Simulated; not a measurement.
**Al(H2S)Cl3 (AlCl3H2S): one molecule under many settings**

How do the results and run time of Al(H2S)Cl3 (AlCl3H2S) respond when the settings are drawn wide?

The runs use an electronic-structure code, Gaussian basis; the settings change from run to run.

### Step 1. The molecule

An earlier PBE0-D4/def2-SVP relaxation fixed the geometry.

7 atoms, charge 0, spin multiplicity 1.

Atoms are counted from 1 here; the program's logs count them from 0.

Bond lengths: Al1–S2 2.490 Å, Al1–Cl5 2.105 Å, Al1–Cl6 2.111 Å, Al1–Cl7 2.105 Å, S2–H3 1.354 Å, S2–H4 1.353 Å. Angles: S2–Al1–Cl5 98.5°, S2–Al1–Cl6 100.1°, S2–Al1–Cl7 98.5°, Cl5–Al1–Cl6 117.0°, Cl5–Al1–Cl7 118.7°, Cl6–Al1–Cl7 117.0°, Al1–S2–H3 97.0°, Al1–S2–H4 97.0°, H3–S2–H4 93.1°.

Geometry (Å):

```xyz
7
charge 0, multiplicity 1
Al    0.1254   -0.2156   -0.9770
S     0.1482   -0.2492    1.5130
H     0.5335    1.0359    1.6921
H    -1.1613    0.0413    1.6939
Cl    2.2039   -0.1915   -1.3072
Cl   -0.9201    1.5869   -1.3137
Cl   -0.9295   -2.0078   -1.3011
```

### Step 2. B3LYP/6-31G*

This run has finite nuclei.

File in.yaml:

```yaml
crystal:
  periodic: [false, false, false]
  atoms:
    - {symbol: Al, position_ang: [0.125385, -0.215588, -0.976994]}
    - {symbol: S, position_ang: [0.148199, -0.249182, 1.512978]}
    - {symbol: H, position_ang: [0.533462, 1.035926, 1.692072]}
    - {symbol: H, position_ang: [-1.161324, 0.041291, 1.693869]}
    - {symbol: Cl, position_ang: [2.203878, -0.191508, -1.307154]}
    - {symbol: Cl, position_ang: [-0.920074, 1.586886, -1.313671]}
    - {symbol: Cl, position_ang: [-0.929525, -2.007825, -1.301099]}
basis:
  gaussian: {orbitals: "6-31G*", nuclear_model: gaussian}
hamiltonian: {xc: {name: B3LYP}}
scf: {omitted_lower_state_checks: [starts]}
output: {forces: true}
```

The run is started by

```
$ dft run in.yaml --threads 4 --pin off --events-out ev --progress --plain --max-ram 3916MiB
```

Log (excerpt; [...] marks lines left out):

```text
Functional definition: B3LYP
  name "B3LYP"
  cite "Stephens, Devlin, Chabalowski & Frisch, J. Phys. Chem. 98, 11623 (1994) doi:10.1021/j100096a001"
  cite "Becke, Phys. Rev. A 38, 3098 (1988) doi:10.1103/PhysRevA.38.3098"
  cite "Lee, Yang & Parr, Phys. Rev. B 37, 785 (1988) doi:10.1103/PhysRevB.37.785"
  cite "Vosko, Wilk & Nusair, Can. J. Phys. 58, 1200 (1980) doi:10.1139/p80-159"
[...]
887 factors; integrals over basis functions are off by at most 8.7e-4 eV
[...]
mean field -55038.87068492 eV, -2022.6411909843 hartree, gradient 3.4e-5 eV, S^2 0.000000; 0 other end points of the search recorded, 0 dependent functions left out
[...]
reference -55038.87096563 eV, -2022.6412013004 hartree; 41, 41 occupied and 58, 58 virtual orbitals, 887 factors
Total energy: -55038.87096563 eV, -2022.6412013004 hartree
Atom 0 at     0.125385    -0.215588    -0.976994 Å, force     0.014192    -0.024091     0.069635 eV/Å
Atom 1 at     0.148199    -0.249182     1.512978 Å, force    -0.095726     0.163946     0.138656 eV/Å
Atom 2 at     0.533462     1.035926     1.692072 Å, force     0.021553    -0.086830     0.027241 eV/Å
Atom 3 at    -1.161324     0.041291     1.693869 Å, force     0.065079    -0.060310     0.026816 eV/Å
Atom 4 at     2.203878    -0.191508    -1.307154 Å, force     0.228038     0.003348    -0.083263 eV/Å
Atom 5 at    -0.920074     1.586886    -1.313671 Å, force    -0.116732     0.200949    -0.095919 eV/Å
Atom 6 at    -0.929525    -2.007825    -1.301099 Å, force    -0.116402    -0.197011    -0.083165 eV/Å
Dipole moment:    -0.135850     0.234090     1.020247 e Å
Checks for a lower state left out: starts
```

It took 0.75 s on 4 threads of AMD EPYC 9R45, shared host.

Largest force 0.251 eV/Å, dipole 5.07 D.

### Step 3. B97M-V/6-31G

Set apart from the defaults: charge +1, multiplicity 2, density fitting with def2-universal-jkfit.

Changes to in.yaml since step 2:

```diff
@@ -11,4 +11,6 @@
 basis:
-  gaussian: {orbitals: "6-31G*", nuclear_model: gaussian}
-hamiltonian: {xc: {name: B3LYP}}
+  gaussian: {orbitals: 6-31G, fitting: {mean_field: def2-universal-jkfit}}
+total_charge: 1
+magnetization: {spin_polarized: true, initial_magnetization: 1}
+hamiltonian: {xc: {name: B97M-V}}
 scf: {omitted_lower_state_checks: [starts]}
```

The command is unchanged.

Log (excerpt; [...] marks lines left out):

```text
Functional definition: B97M-V
  name "B97M-V"
  cite "Mardirossian & Head-Gordon, J. Chem. Phys. 142, 074111 (2015) doi:10.1063/1.4907719"
  cite "Becke, J. Chem. Phys. 107, 8554 (1997) doi:10.1063/1.475007"
  cite "Vydrov & Van Voorhis, J. Chem. Phys. 133, 244103 (2010) doi:10.1063/1.3521275"
  # Of w^i u^j: cxij and so on, Table III.
[...]
  gx(w, u) = cx00 + cx01*u + cx02*u^2 + (cx10 + cx11*u)*w
  gss(w, u) = css00 + css02*u^2 + css10*w + (css32*w^3 + css42*w^4)*u^2
  gos(w, u) = cos00 + cos01*u + cos03*u^3 + cos10*w + cos32*w^3*u^2
[...]
      + integral(e_c_pw_mod_opposite_spin*gos(b97_w_opposite, b97_u_opposite)) + vv10(b, c)
[...]
676 factors; integrals over basis functions are off by at most 6.9e-2 eV
[...]
mean field -55008.70178511 eV, -2021.5325043654 hartree, gradient 1.0e-5 eV, S^2 0.751479; 0 other end points of the search recorded, 0 dependent functions left out
[...]
reference -55008.70184577 eV, -2021.5325065946 hartree; 41, 40 occupied and 28, 29 virtual orbitals, 676 factors
Total energy: -55008.70184577 eV, -2021.5325065946 hartree
Atom 0 at     0.125385    -0.215588    -0.976994 Å, force     0.052215    -0.103232     0.871803 eV/Å
Atom 1 at     0.148199    -0.249182     1.512978 Å, force     0.118414    -0.207680    -0.042871 eV/Å
Atom 2 at     0.533462     1.035926     1.692072 Å, force     0.366697     0.454842     0.284520 eV/Å
Atom 3 at    -1.161324     0.041291     1.693869 Å, force    -0.574824    -0.099430     0.291822 eV/Å
Atom 4 at     2.203878    -0.191508    -1.307154 Å, force     1.670565     0.025222    -0.476093 eV/Å
Atom 5 at    -0.920074     1.586886    -1.313671 Å, force    -0.786326     1.370885    -0.461226 eV/Å
Atom 6 at    -0.929525    -2.007825    -1.301099 Å, force    -0.846740    -1.440607    -0.467955 eV/Å
Dipole moment:    -0.168787     0.300654     0.727158 e Å
Checks for a lower state left out: starts
```

It took 2.8 s on 4 threads of AMD EPYC 9R45, shared host.

Largest force 1.737 eV/Å, ⟨S²⟩ 0.751.

### Step 4. HSE06/def2-mTZVP

Set apart from the defaults: density fitting with cc-pVTZ-jkfit, D4 dispersion, high accuracy.

Changes to in.yaml since step 3:

```diff
@@ -11,7 +11,5 @@
 basis:
-  gaussian: {orbitals: 6-31G, fitting: {mean_field: def2-universal-jkfit}}
-total_charge: 1
-magnetization: {spin_polarized: true, initial_magnetization: 1}
-hamiltonian: {xc: {name: B97M-V}}
+  gaussian: {orbitals: def2-mTZVP, fitting: {mean_field: cc-pVTZ-jkfit}}
+hamiltonian: {xc: {name: HSE06}, dispersion: d4}
+accuracy: high
 scf: {omitted_lower_state_checks: [starts]}
-output: {forces: true}
```

The command is unchanged.

Log (excerpt; [...] marks lines left out):

```text
Functional definition: HSE06
  name "HSE06"
  cite "Heyd, Scuseria & Ernzerhof, J. Chem. Phys. 118, 8207 (2003) doi:10.1063/1.1564060"
  cite "Krukau, Vydrov, Izmaylov & Scuseria, J. Chem. Phys. 125, 224106 (2006) doi:10.1063/1.2404663"
  cite "Heyd & Scuseria, J. Chem. Phys. 120, 7274 (2004) doi:10.1063/1.1668634"
  cite "Ernzerhof & Perdew, J. Chem. Phys. 109, 3313 (1998) doi:10.1063/1.476928"
  cite "Perdew, Burke & Ernzerhof, Phys. Rev. Lett. 77, 3865 (1996) doi:10.1103/PhysRevLett.77.3865"
  parent pbe
[...]
  # The whole range is PBE's own exchange, as in plane waves. The composition of these papers is wPBEh.
[...]
665 factors; integrals over basis functions are off by at most 2.3e-1 eV
665 factors; integrals over basis functions are off by at most 3.0e-10 eV
[...]
mean field -55019.85363304 eV, -2021.9423272181 hartree, gradient 3.0e-8 eV, S^2 0.000000; 0 other end points of the search recorded, 0 dependent functions left out
reference -55019.85363665 eV, -2021.9423273505 hartree; 41, 41 occupied and 75, 75 virtual orbitals, 665 factors
Total energy: -55020.08322058 eV, -2021.9507644043 hartree
Checks for a lower state left out: starts
```

Wall time 1.1 s (4 threads of AMD EPYC 9R45, shared host).

### Step 5. PBE0/def2-TZVP

Set apart from the defaults: atoms shaken by 0.08 Å, D3(BJ) dispersion.

File in.yaml:

```yaml
crystal:
  periodic: [false, false, false]
  atoms:
    - {symbol: Al, position_ang: [0.230200, -0.225553, -0.850460]}
    - {symbol: S, position_ang: [0.232602, -0.278560, 1.587839]}
    - {symbol: H, position_ang: [0.520034, 0.952717, 1.705742]}
    - {symbol: H, position_ang: [-1.120719, 0.024160, 1.770736]}
    - {symbol: Cl, position_ang: [2.210256, -0.110234, -1.327580]}
    - {symbol: Cl, position_ang: [-0.990550, 1.554353, -1.448294]}
    - {symbol: Cl, position_ang: [-1.001096, -2.024454, -1.369562]}
basis:
  gaussian: {orbitals: def2-TZVP}
hamiltonian: {xc: {name: PBE0}, dispersion: d3bj}
```

Same command.

Log:

```text
Functional definition: PBE0
  name "PBE0"
  cite "Adamo & Barone, J. Chem. Phys. 110, 6158 (1999) doi:10.1063/1.478522"
  cite "Perdew, Burke & Ernzerhof, Phys. Rev. Lett. 77, 3865 (1996) doi:10.1103/PhysRevLett.77.3865"
  parent pbe
  parameter a = 0.25
  parameter kappa = 0.804
  parameter beta = 0.06672455060314922
  exchange = (1 - a)*pbe_x(kappa = kappa, mu = beta*pi^2/3) + a*exact_x
  correlation = pbe_c(beta = beta)
1442 factors; their error is unknown
mean field evaluation 1: about -55019.8363 eV, gradient 2.3e1 eV
mean field evaluation 2: about -55020.0200 eV, gradient 2.5e1 eV
mean field evaluation 4: about -55021.2590 eV, gradient 1.2e0 eV
mean field evaluation 8: about -55021.4098 eV, gradient 1.6e-1 eV
mean field -55021.40978734 eV, -2021.9995148339 hartree, gradient 8.1e-5 eV, S^2 0.000000; 0 other end points of the search recorded, 0 dependent functions left out
reference -55021.40981888 eV, -2021.9995159929 hartree; 41, 41 occupied and 156, 156 virtual orbitals, 1442 factors
Total energy: -55021.65568426 eV, -2022.0085513788 hartree
```

Run time: 0.95 s. Hardware: 4 threads of AMD EPYC 9R45, shared host.

### Step 6. All runs side by side

```
           level  charge  multiplicity  geometry  functions  energy (eV)    time
    B3LYP/6-31G*       0             1   relaxed         99   -55038.871  0.75 s
    B97M-V/6-31G       1             2   relaxed         69   -55008.702   2.8 s
HSE06/def2-mTZVP       0             1   relaxed        116   -55020.083   1.1 s
  PBE0/def2-TZVP       0             1    shaken        197   -55021.656  0.95 s
```

### Step 7. What came out

| quantity | value |
| --- | --- |
| runs | 4 |
| quickest | B3LYP/6-31G*, 0.75 s |
| slowest | B97M-V/6-31G, 2.8 s |
| spread of total energies, same state and geometry | 18.8 eV |

B97M-V/6-31G took 4 times as long as B3LYP/6-31G*. The jobs differ in tasks and options as well as level. Total energies at one charge and spin differ by 19 eV between levels, so only differences within one level mean anything. At the PBE0-D4/def2-SVP geometry and in the same state, the sound runs without point charges leave forces up to 0.25 eV/Å (B3LYP/6-31G*).
